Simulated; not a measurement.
# VBiO4 (Clinobisvanite): elastic constants, part 2 of 3

Aim: for VBiO4 (Clinobisvanite), relax the cell, tighten the relaxation for response calculations and compute the elastic constants.

DFT PBE+U, scalar-relativistic, plane waves, PAW. The steps go on from the part before.

**4. A stricter relaxation**

Response runs need a geometry at rest under their own mesh and occupations; hence this stricter relaxation.

File input.yaml:

```yaml
crystal:
  lattice:
    - [3.6569291649, -5.8845090646, -0.0359507]
    - [3.6569291649, 5.8845090646, -0.0359507]
    - [-3.6188669742, 0.0, 3.693845002]
  atoms:
    - { symbol: V, position: [0.8749792973, 0.1250207027, 0.75] }
    - { symbol: V, position: [0.1250207027, 0.8749792973, 0.25] }
    - { symbol: Bi, position: [0.3749153635, 0.6250846365, 0.75] }
    - { symbol: Bi, position: [0.6250846365, 0.3749153635, 0.25] }
    - { symbol: O, position: [0.9363142323, 0.3427628457, 0.6404941411] }
    - { symbol: O, position: [0.6572371543, 0.0636857677, 0.8595058589] }
    - { symbol: O, position: [0.0636857677, 0.6572371543, 0.3595058589] }
    - { symbol: O, position: [0.3427628457, 0.9363142323, 0.1404941411] }
    - { symbol: O, position: [0.7980210199, 0.7042938837, 0.861713005] }
    - { symbol: O, position: [0.2957061163, 0.2019789801, 0.638286995] }
    - { symbol: O, position: [0.2019789801, 0.2957061163, 0.138286995] }
    - { symbol: O, position: [0.7042938837, 0.7980210199, 0.361713005] }
basis:
  ecutwfc: 420
kpoints:
  mp_grid: { grid: [6, 6, 8] }
hamiltonian:
  xc: pbe
  hubbard: { sites: [{ species: V, l: d, u_eff: 3.25 }] }
scf:
  occupations: { method: fixed }
output:
  forces: true
  stress: true
  eigenvalues: true
relax:
  adjacent_minimum: "off"
  f_tol: 0.001
  max_steps: 60
  cell: { stress_tol: 0.01 }
```

The run is started by

```
$ dft run input.yaml --threads 8 --pin off --max-ram 22528MiB --backend cpu --events-out ev --progress --plain --runs-dir out
```

Output:

```text
Warning: RAYON_NUM_THREADS=8 ignored (pool sized by the plan → 8); use --threads N
V: projections on atomic orbitals take those of the free atom [Ne] 3s2 3p6 3d3 4s2, of charge +0.00 (hamiltonian.pseudopotentials.projection_atoms); the dataset's partial waves leave at most 5.8e-7 of an orbital's norm unspanned inside its sphere
Bi: projections on atomic orbitals take those of the free atom [Xe 4f14] 5d10 6s2 6p3, of charge +0.00 (hamiltonian.pseudopotentials.projection_atoms); the dataset's partial waves leave at most 4.7e-5 of an orbital's norm unspanned inside its sphere
O: projections on atomic orbitals take those of the free atom [He] 2s2 2p4, of charge +0.00 (hamiltonian.pseudopotentials.projection_atoms); the dataset's partial waves leave at most 1.9e-8 of an orbital's norm unspanned inside its sphere
[... 10 set-up lines as earlier in the session ...]
Crystal: 12 atoms, lattice volume = 157.446 Å³
Basis set: ecut = 420 eV, 3079 PW (Γ), exchange–correlation on 96×96×72 points (8 copies of the dense FFT grid, shifted against one another)
Bands: 64, of which v1, the nominal top of the filled ones, is band 52 counted from 1 (51 counted from 0)
[... 2 set-up lines as earlier in the session ...]
k-points: 89 of 288
[... 7 set-up lines as earlier in the session ...]
Initial density: superposition of atomic densities (chi_scale 0.1, normalization cell, long waves of neutral atoms under a Hubbard term (reshape's long-wave potential 0.02 eV rms, cloud 2.19 Å wide))
[... 2 set-up lines as earlier in the session ...]
SCF iter   1: F=—  HF=-35156.332873 eV  |F-HF|=—  |Δ(HF+E_count)|=         —  Δρ=6.59e-2  dr2=1.09e1  ethr=3.10e-3  ⟨swp⟩=4.0  Hψ=16266  notcnv=0  defer=678
preconditioner: auto → Resta (q_TF=auto, 2.546 Å⁻¹)  ε∞=5.3  [insulator: Δε(μ)=1.807 eV  Ē_g=13.456 eV  n_scr=36 (ndim 8)  ℏωp=27.8 eV  f_vac=0.000  ε∞_Penn≈5.3]
SCF iter   2: F=—  HF=-35154.316429 eV  |F-HF|=—  |Δ(HF+E_count)|=    2.02e0  Δρ=4.23e-2  dr2=2.43e0  ethr=3.10e-3  ⟨swp⟩=2.2  Hψ=9288  notcnv=0  defer=693
SCF iter   3: F=—  HF=-35154.251524 eV  |F-HF|=—  |Δ(HF+E_count)|=   6.49e-2  Δρ=3.93e-2  dr2=2.76e0  ethr=2.34e-3  ⟨swp⟩=2.0  Hψ=10837  notcnv=0  defer=671
SCF iter   4: F=—  HF=-35154.000677 eV  |F-HF|=—  |Δ(HF+E_count)|=   2.51e-1  Δρ=1.27e-2  dr2=2.15e-1  ethr=2.34e-3  ⟨swp⟩=2.0  Hψ=7442  notcnv=0  defer=669
SCF iter   5: F=—  HF=-35154.021489 eV  |F-HF|=—  |Δ(HF+E_count)|=   2.08e-2  Δρ=3.23e-3  dr2=1.64e-2  ethr=2.07e-4  ⟨swp⟩=2.0  Hψ=7275  notcnv=0  defer=748
SCF iter   6: F=—  HF=-35154.029679 eV  |F-HF|=—  |Δ(HF+E_count)|=   8.19e-3  Δρ=7.60e-4  dr2=1.08e-3  ethr=1.58e-5  ⟨swp⟩=2.0  Hψ=7398  notcnv=0  defer=889
SCF iter   7: F=—  HF=-35154.030478 eV  |F-HF|=—  |Δ(HF+E_count)|=   7.99e-4  Δρ=2.75e-4  dr2=1.47e-4  ethr=1.04e-6  ⟨swp⟩=2.0  Hψ=7228  notcnv=0  defer=790
SCF iter   8: F=—  HF=-35154.030544 eV  |F-HF|=—  |Δ(HF+E_count)|=   6.57e-5  Δρ=2.07e-4  dr2=7.51e-5  ethr=1.41e-7  ⟨swp⟩=2.0  Hψ=7387  notcnv=0  defer=629
SCF iter   9: F=—  HF=-35154.030479 eV  |F-HF|=—  |Δ(HF+E_count)|=   6.53e-5  Δρ=8.83e-5  dr2=1.48e-5  ethr=7.22e-8  ⟨swp⟩=2.0  Hψ=7260  notcnv=0  defer=623
SCF iter  10: F=—  HF=-35154.030480 eV  |F-HF|=—  |Δ(HF+E_count)|=   1.40e-6  Δρ=1.25e-5  dr2=2.65e-7  ethr=1.42e-8  ⟨swp⟩=2.0  Hψ=6662  notcnv=0  defer=623
SCF iter  11: F=-35154.030480 eV  HF=-35154.030480 eV  |F-HF|=4.93e-8  |Δ(HF+E_count)|=   2.48e-7  Δρ=6.24e-6  dr2=7.05e-8  ethr=9.62e-11  ⟨swp⟩=11.7  Hψ=28065  notcnv=0
SCF 1 converged in 11 iterations: F = -35154.030480 eV  dr2 = 7.05e-8
relax step   1: F+E_penalty+E_count = -35154.03048014 eV  Δ(F+E_penalty+E_count) = +0.000e0 eV  max|allowed force component| = 1.283e-3 eV/Å  Δτ_max = 0.0000 Å  P = +0.006 GPa  Ω = 157.446 Å³  (11 SCF iters, dr2 threshold 1.00e-7 eV, accepted)
Crystal: 12 atoms, lattice volume = 157.450 Å³
Basis set: ecut = 420 eV, 3075 PW (Γ), exchange–correlation on 96×96×72 points (8 copies of the dense FFT grid, shifted against one another)
Initial density: handed on by an earlier stage of this run
Initial wavefunctions: those handed on with the density
iter 1 solved again at ethr=2.17e-9 eV; its pass at ethr=3.10e-3 eV (dr2=2.26e-6 eV) is discarded
SCF iter   1: F=—  HF=-35154.030468 eV  |F-HF|=—  |Δ(HF+E_count)|=         —  Δρ=4.73e-5  dr2=1.95e-6  ethr=2.17e-9  ⟨swp⟩=3.2  Hψ=24210  notcnv=0  defer=611
preconditioner: auto → Resta (q_TF=auto, 2.546 Å⁻¹)  ε∞=5.1  [insulator: Δε(μ)=2.312 eV  Ē_g=13.781 eV  n_scr=36 (ndim 8)  ℏωp=27.8 eV  f_vac=0.031  ε∞_Penn≈5.1]
SCF iter   2: F=—  HF=-35154.030468 eV  |F-HF|=—  |Δ(HF+E_count)|=   1.26e-7  Δρ=2.49e-5  dr2=6.23e-7  ethr=1.88e-9  ⟨swp⟩=3.0  Hψ=9119  notcnv=0  defer=611
SCF iter   3: F=—  HF=-35154.030468 eV  |F-HF|=—  |Δ(HF+E_count)|=   9.31e-8  Δρ=1.65e-5  dr2=4.59e-7  ethr=5.99e-10  ⟨swp⟩=2.0  Hψ=8850  notcnv=0  defer=611
SCF iter   4: F=—  HF=-35154.030468 eV  |F-HF|=—  |Δ(HF+E_count)|=   6.09e-8  Δρ=3.53e-6  dr2=2.35e-8  ethr=4.41e-10  ⟨swp⟩=2.0  Hψ=7172  notcnv=0  defer=611
SCF iter   5: F=—  HF=-35154.030468 eV  |F-HF|=—  |Δ(HF+E_count)|=   7.44e-9  Δρ=4.81e-6  dr2=4.15e-8  ethr=2.26e-11  ⟨swp⟩=2.3  Hψ=9403  notcnv=0  defer=611
SCF iter   6: F=-35154.030468 eV  HF=-35154.030468 eV  |F-HF|=2.76e-10  |Δ(HF+E_count)|=   4.50e-9  Δρ=6.63e-7  dr2=7.17e-10  ethr=1.00e-12  ⟨swp⟩=7.8  Hψ=30769  notcnv=0
SCF 2 converged in 6 iterations: F = -35154.030468 eV  dr2 = 7.17e-10
relax step   2: F+E_penalty+E_count = -35154.03046798 eV  Δ(F+E_penalty+E_count) = +1.216e-5 eV  max|allowed force component| = 3.027e-3 eV/Å  Δτ_max = 0.0006 Å  P = +0.001 GPa  Ω = 157.450 Å³  energy of the carried Pulay correction = -1.405e-5 eV  (6 SCF iters, dr2 threshold 8.48e-10 eV, accepted)
iter 1 solved again at ethr=5.44e-10 eV; its pass at ethr=3.10e-3 eV (dr2=5.66e-7 eV) is discarded
SCF iter   1: F=—  HF=-35154.030487 eV  |F-HF|=—  |Δ(HF+E_count)|=         —  Δρ=2.47e-5  dr2=5.97e-7  ethr=5.44e-10  ⟨swp⟩=2.9  Hψ=20611  notcnv=0
SCF iter   2: F=—  HF=-35154.030487 eV  |F-HF|=—  |Δ(HF+E_count)|=   6.76e-8  Δρ=1.22e-5  dr2=1.59e-7  ethr=5.44e-10  ⟨swp⟩=2.0  Hψ=8960  notcnv=0
SCF iter   3: F=—  HF=-35154.030487 eV  |F-HF|=—  |Δ(HF+E_count)|=  3.35e-10  Δρ=7.93e-6  dr2=7.83e-8  ethr=1.52e-10  ⟨swp⟩=2.0  Hψ=7936  notcnv=0
SCF iter   4: F=—  HF=-35154.030487 eV  |F-HF|=—  |Δ(HF+E_count)|=   5.06e-9  Δρ=2.86e-6  dr2=1.71e-8  ethr=7.53e-11  ⟨swp⟩=2.0  Hψ=7207  notcnv=0
SCF iter   5: F=—  HF=-35154.030487 eV  |F-HF|=—  |Δ(HF+E_count)|=   1.13e-9  Δρ=2.98e-6  dr2=1.74e-8  ethr=1.65e-11  ⟨swp⟩=2.0  Hψ=7275  notcnv=0
SCF iter   6: F=—  HF=-35154.030487 eV  |F-HF|=—  |Δ(HF+E_count)|=   1.69e-9  Δρ=6.80e-7  dr2=8.66e-10  ethr=1.65e-11  ⟨swp⟩=2.0  Hψ=6344  notcnv=0
SCF iter   7: F=-35154.030487 eV  HF=-35154.030487 eV  |F-HF|=7.28e-12  |Δ(HF+E_count)|=  1.31e-10  Δρ=1.24e-7  dr2=2.49e-11  ethr=1.00e-12  ⟨swp⟩=8.0  Hψ=25622  notcnv=0
SCF 3 converged in 7 iterations: F = -35154.030487 eV  dr2 = 2.49e-11
relax step   3: F+E_penalty+E_count = -35154.03048657 eV  Δ(F+E_penalty+E_count) = -1.859e-5 eV  max|allowed force component| = 3.253e-3 eV/Å  Δτ_max = 0.0003 Å  P = +0.003 GPa  Ω = 157.446 Å³  energy of the carried Pulay correction = +2.069e-6 eV  (7 SCF iters, dr2 threshold 5.73e-10 eV, accepted)
Crystal: 12 atoms, lattice volume = 157.449 Å³
iter 1 solved again at ethr=6.60e-11 eV; its pass at ethr=3.10e-3 eV (dr2=6.86e-8 eV) is discarded
SCF iter   1: F=—  HF=-35154.030473 eV  |F-HF|=—  |Δ(HF+E_count)|=         —  Δρ=9.77e-6  dr2=7.98e-8  ethr=6.60e-11  ⟨swp⟩=3.2  Hψ=24354  notcnv=0
SCF iter   2: F=—  HF=-35154.030473 eV  |F-HF|=—  |Δ(HF+E_count)|=   5.49e-9  Δρ=5.91e-6  dr2=3.56e-8  ethr=6.60e-11  ⟨swp⟩=2.0  Hψ=7989  notcnv=0
SCF iter   3: F=—  HF=-35154.030473 eV  |F-HF|=—  |Δ(HF+E_count)|=  4.58e-10  Δρ=3.84e-6  dr2=1.85e-8  ethr=3.42e-11  ⟨swp⟩=2.0  Hψ=7218  notcnv=0
SCF iter   4: F=—  HF=-35154.030473 eV  |F-HF|=—  |Δ(HF+E_count)|=  5.53e-10  Δρ=1.29e-6  dr2=2.84e-9  ethr=1.78e-11  ⟨swp⟩=2.1  Hψ=7140  notcnv=0
SCF iter   5: F=-35154.030473 eV  HF=-35154.030473 eV  |F-HF|=2.18e-11  |Δ(HF+E_count)|=  1.89e-10  Δρ=4.84e-7  dr2=4.35e-10  ethr=1.00e-12  ⟨swp⟩=6.3  Hψ=27975  notcnv=0
SCF 4 converged in 5 iterations: F = -35154.030473 eV  dr2 = 4.35e-10
relax step   4: F+E_penalty+E_count = -35154.03047284 eV  Δ(F+E_penalty+E_count) = +1.373e-5 eV  max|allowed force component| = 2.129e-3 eV/Å  Δτ_max = 0.0001 Å  P = -0.001 GPa  Ω = 157.449 Å³  energy of the carried Pulay correction = -1.202e-5 eV  (5 SCF iters, dr2 threshold 6.61e-10 eV, accepted)
iter 1 solved again at ethr=6.16e-11 eV; its pass at ethr=3.10e-3 eV (dr2=6.40e-8 eV) is discarded
SCF iter   1: F=—  HF=-35154.030486 eV  |F-HF|=—  |Δ(HF+E_count)|=         —  Δρ=1.03e-5  dr2=7.74e-8  ethr=6.16e-11  ⟨swp⟩=3.0  Hψ=24751  notcnv=0
SCF iter   2: F=—  HF=-35154.030486 eV  |F-HF|=—  |Δ(HF+E_count)|=  9.68e-10  Δρ=6.21e-6  dr2=3.44e-8  ethr=6.16e-11  ⟨swp⟩=2.0  Hψ=7454  notcnv=0
SCF iter   3: F=—  HF=-35154.030486 eV  |F-HF|=—  |Δ(HF+E_count)|=   3.07e-9  Δρ=4.66e-6  dr2=3.28e-8  ethr=3.31e-11  ⟨swp⟩=2.0  Hψ=7718  notcnv=0
SCF iter   4: F=—  HF=-35154.030486 eV  |F-HF|=—  |Δ(HF+E_count)|=   1.74e-9  Δρ=8.96e-7  dr2=1.39e-9  ethr=3.16e-11  ⟨swp⟩=2.0  Hψ=6791  notcnv=0
SCF iter   5: F=—  HF=-35154.030486 eV  |F-HF|=—  |Δ(HF+E_count)|=  2.40e-10  Δρ=4.65e-7  dr2=3.04e-10  ethr=1.34e-12  ⟨swp⟩=2.0  Hψ=7181  notcnv=0
SCF iter   6: F=-35154.030486 eV  HF=-35154.030486 eV  |F-HF|=2.18e-11  |Δ(HF+E_count)|=  1.09e-10  Δρ=1.45e-7  dr2=3.62e-11  ethr=1.00e-12  ⟨swp⟩=8.0  Hψ=25997  notcnv=0
SCF 5 converged in 6 iterations: F = -35154.030486 eV  dr2 = 3.62e-11
relax step   5: F+E_penalty+E_count = -35154.03048576 eV  Δ(F+E_penalty+E_count) = -1.291e-5 eV  max|allowed force component| = 6.860e-4 eV/Å  Δτ_max = 0.0001 Å  P = +0.001 GPa  Ω = 157.446 Å³  energy of the carried Pulay correction = +6.586e-7 eV  (6 SCF iters, dr2 threshold 2.83e-10 eV, accepted)
Initial wavefunctions: pseudopotential atomic-orbital guess (no wavefunctions were taken with the density)
iter 1 solved again at ethr=9.14e-8 eV; its pass at ethr=3.10e-3 eV (dr2=9.50e-5 eV) is discarded
SCF iter   1: F=—  HF=-35154.030584 eV  |F-HF|=—  |Δ(HF+E_count)|=         —  Δρ=2.64e-5  dr2=2.48e-8  ethr=9.14e-8  ⟨swp⟩=4.1  Hψ=33170  notcnv=0  defer=890
eigensolver tolerance schedule: the retry pair's looser diagonalisation over-reported the residual by 3834.64 of it (diagonalisation noise at 0.13 of the residual, at the tolerance the schedule requests for it); recorded, not acted on — ethr = c·dr2/N_el stays at c = 1.0e-1
preconditioner: auto → Resta (q_TF=auto, 2.546 Å⁻¹)  ε∞=5.1  [insulator: Δε(μ)=2.312 eV  Ē_g=13.787 eV  n_scr=36 (ndim 8)  ℏωp=27.8 eV  f_vac=0.031  ε∞_Penn≈5.1]
SCF iter   2: F=—  HF=-35154.030533 eV  |F-HF|=—  |Δ(HF+E_count)|=   5.05e-5  Δρ=1.34e-5  dr2=7.22e-9  ethr=2.38e-11  ⟨swp⟩=3.7  Hψ=13764  notcnv=0  defer=666
SCF iter   3: F=—  HF=-35154.030538 eV  |F-HF|=—  |Δ(HF+E_count)|=   4.62e-6  Δρ=3.25e-6  dr2=1.16e-8  ethr=6.94e-12  ⟨swp⟩=2.0  Hψ=8108  notcnv=0  defer=666
SCF iter   4: F=—  HF=-35154.030538 eV  |F-HF|=—  |Δ(HF+E_count)|=   7.42e-8  Δρ=8.27e-7  dr2=6.66e-10  ethr=6.94e-12  ⟨swp⟩=2.0  Hψ=7197  notcnv=0  defer=665
SCF iter   5: F=—  HF=-35154.030538 eV  |F-HF|=—  |Δ(HF+E_count)|=   9.21e-9  Δρ=1.53e-7  dr2=2.43e-11  ethr=1.00e-12  ⟨swp⟩=2.0  Hψ=5889  notcnv=0  defer=665
SCF iter   6: F=-35154.030538 eV  HF=-35154.030538 eV  |F-HF|=0.00e0  |Δ(HF+E_count)|=  7.28e-11  Δρ=3.21e-8  dr2=1.52e-12  ethr=1.00e-12  ⟨swp⟩=12.6  Hψ=32414  notcnv=0
SCF 6 converged in 6 iterations: F = -35154.030538 eV  dr2 = 1.52e-12
relax step   6: F+E_penalty+E_count = -35154.03053806 eV  Δ(F+E_penalty+E_count) = -5.230e-5 eV  max|allowed force component| = 6.769e-4 eV/Å  Δτ_max = 0.0000 Å  P = +0.001 GPa  Ω = 157.446 Å³  stress off target by 3.02e-3 GPa  SCF on the basis re-selected at this cell (its energy is not comparable with the rows above)  (6 SCF iters)
basis re-selected at this cell: Δ(F+E_penalty+E_count) = -5.230e-5 eV, ΔP = +0.000 GPa vs the last step (what re-selecting the basis moved, of the pressure what is left beyond the Pulay correction that the steps carried, after the strain that the cell walked since its last selection, with what the two solves' SCF thresholds leave and, on support functions, any second-order correction that the steps lacked; it is no measure of the basis error at this ecutwfc). This SCF's stress stands 3.02e-3 GPa from its target on what of the cell is left free (relax.cell.stress_tol is 1.00e-2 GPa) and its largest allowed force component is 6.77e-4 eV/Å (relax.f_tol is 1.00e-3 eV/Å): within both
SCF converged after 6 iterations
Free energy (F): -35154.030538 eV
Harris-Foulkes:  -35154.030538 eV  (|F-HF|=0.00e0)
Internal energy: -35154.030538 eV  (E = F + TS)
E sigma→0 (E₀):  -35154.030538 eV
Fermi energy:    8.326656 eV
--- Per-component energies (eV) ---
  E_band       = -722.044559
  E_kinetic    = 2666.352663
  E_local      = -8089.493512  (includes V_loc(G=0)·N_el)
  E_nonlocal   = 1409.335660
  E_hartree    = 2949.970924
  E_xc         = -1154.997991
  E_vxc        = -1372.820187  (∫ρ·V_xc dr)
  E_hubbard    = 7.061800  (on-site DFT+U / exact-exchange correction)
  E_vhub       = 3.674945  (the Hubbard potential's part of the band-sum identity)
  E_paw        = -24805.764867  (= ΣΔE_a)
  E_vpaw       = -1239.054817  (= ΣTr[D̂ρ^β])
  E_aug_tail   = 0.018876  (compensation charges beyond the density's cutoff)
  E_ewald      = -8136.514091
  E_smearing   = -0.000000  (= −TS)
  E_closure    = 0.000000  (closes the sum)
  Σ components = -35154.030538   (vs F -35154.030538, Δ=0.00e0)
--- Forces (eV/Å), atoms counted from 1 ---
  atom   1  V      0.00000000     0.00046347    -0.00000000
  atom   2  V      0.00000000    -0.00046347     0.00000000
  atom   3  Bi     0.00000000    -0.00030252    -0.00000000
  atom   4  Bi     0.00000000     0.00030252     0.00000000
  atom   5  O     -0.00067687    -0.00030138     0.00035843
  atom   6  O      0.00067687    -0.00030138    -0.00035843
  atom   7  O      0.00067687     0.00030138    -0.00035843
  atom   8  O     -0.00067687     0.00030138     0.00035843
  atom   9  O     -0.00015066    -0.00003077    -0.00035183
  atom  10  O      0.00015066    -0.00003077     0.00035183
  atom  11  O      0.00015066     0.00003077     0.00035183
  atom  12  O     -0.00015066     0.00003077    -0.00035183
  max |Σ_I F_I| component: 8.67e-19 eV/Å
--- Stress (GPa, compression-positive) ---
       -0.000481       0.000000      -0.000316
        0.000000       0.003015      -0.000000
       -0.000316      -0.000000       0.000902
  P = ⅓ Tr σ = 0.0011 GPa (0.011 kbar)
--- Band table (eV; the first three rows and the last of 89) ---
  k-point 0: bands = ["-56.4569", "-56.4563", "-30.3490", "-30.3469", "-30.3466", "-30.3450", "-30.3447", "-30.3399", "-13.7188", "-13.6790", "-13.6787", "-13.6714", "-13.6684", "-13.6622", "-13.6574", "-13.6547", "-13.6542", "-13.6324", "-9.5752", "-8.4997", "-8.1692", "-8.1675", "-8.1584", "-7.9850", "-7.9828", "-7.9565", "-1.3254", "-0.5274", "3.2071", "3.7883", "3.7910", "3.9164", "4.5735", "4.8932", "4.8956", "5.1504", "5.1896", "5.5718", "5.5756", "5.6871", "6.1716", "6.1860", "6.3541", "6.3577", "6.6262", "6.6303", "6.6323", "6.8518", "7.4335", "7.7209", "7.7214", "7.9103", "10.8448", "11.2709", "11.5926", "11.7601", "12.3951", "12.4175", "12.4203", "12.5220", "12.5333", "12.5350", "13.6182", "13.6227"]
  k-point 1: bands = ["-56.4569", "-56.4563", "-30.3490", "-30.3469", "-30.3467", "-30.3451", "-30.3445", "-30.3401", "-13.7196", "-13.6809", "-13.6786", "-13.6779", "-13.6634", "-13.6620", "-13.6569", "-13.6545", "-13.6524", "-13.6310", "-9.4948", "-8.4764", "-8.2058", "-8.2030", "-8.1704", "-8.0594", "-7.9975", "-7.9170", "-1.2953", "-0.5494", "3.2747", "3.5813", "3.8934", "4.2087", "4.3711", "4.9821", "5.0090", "5.1249", "5.1738", "5.4271", "5.5910", "5.6558", "5.8647", "6.1834", "6.3544", "6.3971", "6.4237", "6.7681", "6.7939", "7.0201", "7.5897", "7.7319", "7.7501", "7.7798", "10.8670", "11.2374", "11.4796", "11.5176", "12.2389", "12.2403", "12.4320", "12.5641", "12.8023", "12.9026", "13.3152", "13.7166"]
  k-point 2: bands = ["-56.4568", "-56.4564", "-30.3489", "-30.3473", "-30.3467", "-30.3454", "-30.3439", "-30.3404", "-13.7221", "-13.6925", "-13.6804", "-13.6747", "-13.6667", "-13.6564", "-13.6545", "-13.6524", "-13.6502", "-13.6284", "-9.2674", "-8.4180", "-8.3084", "-8.2862", "-8.1640", "-8.1489", "-8.0692", "-7.9271", "-1.2012", "-0.6152", "3.4465", "3.4702", "3.8836", "4.0873", "4.6173", "5.0110", "5.1660", "5.1757", "5.2610", "5.4040", "5.4693", "5.5103", "5.6043", "6.0548", "6.1896", "6.2276", "6.5081", "6.9895", "7.0430", "7.2688", "7.3330", "7.4455", "7.8262", "8.2096", "10.9872", "11.0691", "11.2132", "11.5175", "11.9823", "12.2307", "12.4719", "12.6041", "12.7410", "12.9258", "13.3082", "13.9716"]
  k-point 88: bands = ["-56.4566", "-56.4566", "-30.3485", "-30.3485", "-30.3459", "-30.3459", "-30.3420", "-30.3420", "-13.7183", "-13.7183", "-13.6748", "-13.6748", "-13.6632", "-13.6632", "-13.6538", "-13.6538", "-13.6318", "-13.6318", "-8.5823", "-8.5823", "-8.4058", "-8.4058", "-8.2917", "-8.2917", "-8.0523", "-8.0523", "-0.8759", "-0.8759", "3.6260", "3.6260", "3.7477", "3.7477", "4.5392", "4.5392", "5.3131", "5.3131", "5.4574", "5.4574", "5.6196", "5.6196", "5.7861", "5.7861", "6.1561", "6.1561", "6.7125", "6.7125", "7.1798", "7.1798", "7.5470", "7.5470", "7.9743", "7.9743", "11.2657", "11.2657", "11.4338", "11.4338", "11.8773", "11.8773", "12.1147", "12.1147", "12.8920", "12.8920", "14.1043", "14.1043"]
Occupation matrices written to <dir>
--- Relaxed structure (5 steps of the walk, 5 accepted, 1 SCFs on fresh bases) ---
  F+E_penalty+E_count = -35154.03053806 eV   max|allowed force component| = 6.769e-4 eV/Å   (the final SCF, on the basis selected at the relaxed cell)
  cell:  # Å, volume = 157.4461 Å³
    - [3.657288672604707, -5.884662853683137, -0.0366811157923881]
    - [3.657288672604707, 5.884662853683137, -0.0366811157923881]
    - [-3.6199578656719926, -1.9362499619921606e-20, 3.6941159409235067]
  atoms:
    - { symbol: V, position: [0.874965711879228, 0.1250342881207721, 0.7499999999999999] }
    - { symbol: V, position: [0.1250342881207721, 0.8749657118792279, 0.24999999999999997] }
    - { symbol: Bi, position: [0.37494319897207523, 0.6250568010279249, 0.7499999999999999] }
    - { symbol: Bi, position: [0.6250568010279248, 0.37494319897207523, 0.24999999999999997] }
    - { symbol: O, position: [0.9363346406311666, 0.3427826982923855, 0.6405676090391994] }
    - { symbol: O, position: [0.6572173017076145, 0.06366535936883344, 0.8594323909608004] }
    - { symbol: O, position: [0.06366535936883341, 0.6572173017076145, 0.3594323909608003] }
    - { symbol: O, position: [0.3427826982923854, 0.9363346406311666, 0.1405676090391996] }
    - { symbol: O, position: [0.7979839285406287, 0.7043036492374406, 0.861676895489249] }
    - { symbol: O, position: [0.2956963507625594, 0.20201607145937134, 0.6383231045107508] }
    - { symbol: O, position: [0.2020160714593714, 0.29569635076255946, 0.13832310451075103] }
    - { symbol: O, position: [0.7043036492374405, 0.7979839285406286, 0.361676895489249] }
```

Run time: 41 s. Hardware: 8 threads of an x86-64 CPU, shared host; peak memory 1.8 GiB.

Relaxation path:

| step | energy from step 1 (eV/cell) | largest force component (eV/Å) | pressure (GPa) | volume (Å³) |
| --- | --- | --- | --- | --- |
| 1 | 0.0000 | 0.0013 | 0.01 | 157.45 |
| 2 | 0.0000 | 0.0030 | 0.00 | 157.45 |
| 3 | 0.0000 | 0.0033 | 0.00 | 157.45 |
| 4 | 0.0000 | 0.0021 | 0.00 | 157.45 |
| 5 | 0.0000 | 0.0007 | 0.00 | 157.45 |
| 6 | -0.0001 | 0.0007 | 0.00 | 157.45 |

Step 1 is the start. Step 6 repeats the geometry before it on a plane-wave basis chosen anew for that cell, so its energy need not be comparable with the rows above.

Lengths and angles in the start's conventional setting:

|  | before | after | change |
| --- | --- | --- | --- |
| a (Å) | 5.171 | 5.172 | 0.0 % |
| b (Å) | 5.174 | 5.173 | 0.0 % |
| c (Å) | 11.769 | 11.769 | 0.0 % |
| γ (°) | 90.02 | 90.00 | 0.0 % |
| volume (Å³/atom) | 13.12 | 13.12 | 0.0 % |
| shortest distance (Å) | 1.739 | 1.739 | 0.0 % |
| space group (0.01 Å) | I4_1/a | I4_1/a | same |

[end of part 2 of 3]
